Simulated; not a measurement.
# CuAu3: candidate structures, part 3 of 3

2 trial structures of CuAu3 are relaxed, then compared.

DFT PBE, scalar-relativistic, plane waves, PAW. Earlier steps stand in the parts before.

### Step 8. Variant: mp_grid.grid [20, 20, 20], pseudopotentials.kind nc, mixing.algorithm broyden, mixing.beta 0.05

input.yaml reads:

```yaml
crystal:
  lattice:
    - [-2.0166031523, 2.0166031523, 4.0823919782]
    - [2.0166031523, -2.0166031523, 4.0823919782]
    - [2.0166031523, 2.0166031523, -4.0823919782]
  atoms:
    - { symbol: Cu, position: [0.0, 0.0, 0.0] }
    - { symbol: Au, position: [0.75, 0.25, 0.5] }
    - { symbol: Au, position: [0.25, 0.75, 0.5] }
    - { symbol: Au, position: [0.5, 0.5, 0.0] }
basis:
  ecutwfc: 420
kpoints:
  mp_grid: { grid: [20, 20, 20] }
hamiltonian:
  xc: pbe
  pseudopotentials: { kind: nc }
scf:
  occupations: { method: gaussian, width: 0.1 }
  mixing: { algorithm: broyden, beta: 0.05 }
output:
  forces: true
  eigenvalues: true
  stress: true
```

Launch:

```console
dft run input.yaml --threads 1 --pin off --max-ram 2560MiB --backend cpu --events-out ev --progress --plain --runs-dir out
```

What it wrote (excerpt; [...] marks lines left out):

```text
Warning: basis.ecutwfc = 420 eV is below the records' recommended 1251.723767 eV, and the density's cutoff is lower with it unless basis.ecutrho_ratio is high enough to keep the records' density cutoff: compare with a run at a higher cutoff
Warning: RAYON_NUM_THREADS=1 ignored (pool sized by the plan → 1); use --threads N
[...]
Pseudopotentials: kind: nc
Pseudopotential: Cu, nc, valence charge 19, recommended cutoff 1251.723767 eV (normal), Cu.nc.paw
Pseudopotential: Au, nc, valence charge 19, recommended cutoff 1034.032677 eV (normal), Au.nc.paw
Functional definition: PBE
[...]
E sigma→0 (E₀):  -17047.040022 eV
Entropy (-TS):   -0.004673 eV (-1.168 meV/atom)
Fermi energy:    19.048055 eV
[...]
--- Forces (eV/Å), atoms counted from 1 ---
  atom   1  Cu     0.00000000     0.00000000     0.00000000
  atom   2  Au     0.00000000     0.00000000    -0.00000000
  atom   3  Au    -0.00000000     0.00000000     0.00000000
  atom   4  Au     0.00000000     0.00000000     0.00000000
[...]
--- Stress (GPa, compression-positive) ---
       -3.266356       0.000000      -0.000000
        0.000000      -3.266356       0.000000
       -0.000000       0.000000      -4.537580
  P = ⅓ Tr σ = -3.6901 GPa (-36.901 kbar)
--- Band table (eV; the first three rows and the last of 641) ---
[...]
```

It took 4.1 min on 1 thread of Arm Neoverse V1, shared host; peak memory 1.1 GiB.

```tsv
run	ending	energy change	pressure (GPa)	gap (eV)	force (eV/Å)	cycles	time
step 7	converged	-	0.0	0.00	0.00	-	6 min
variant	converged	not comparable	-3.7	0.00	0.00	22	4.1 min
```

Total energies don't compare across a change of potentials; the pressure goes from 0.0 to -3.7 GPa. The k-point mesh changed too. The cutoff is far under what these potentials recommend, so these values carry a basis error that can be large.

### Step 9. Results

What follows sums up all 3 parts.

Formation energies count from the elements, computed with the same settings in runs not shown here.

```
candidate                                                              start  space group at the end  atoms  volume (Å³/atom)  energy above the lowest (meV/atom)  gap on the mesh (eV)  formation energy (eV/atom)
        A               structure reported for this formula (Pm-3m, No. 221)                   Pm-3m      4             16.56                                 0.0                  0.00                      -0.023
        B  structure listed in a database for this formula (I4/mmm, No. 139)                  I4/mmm      4             16.60                                 4.1                  0.00                      -0.019
```

A (Pm-3m) is lowest, 4 meV/atom under B. Other structures, not tried here, may lie lower. With -0.02 eV/atom the lowest lies under the elements, which doesn't yet make it stable against other compounds of them. The runs treat Au without spin-orbit coupling.
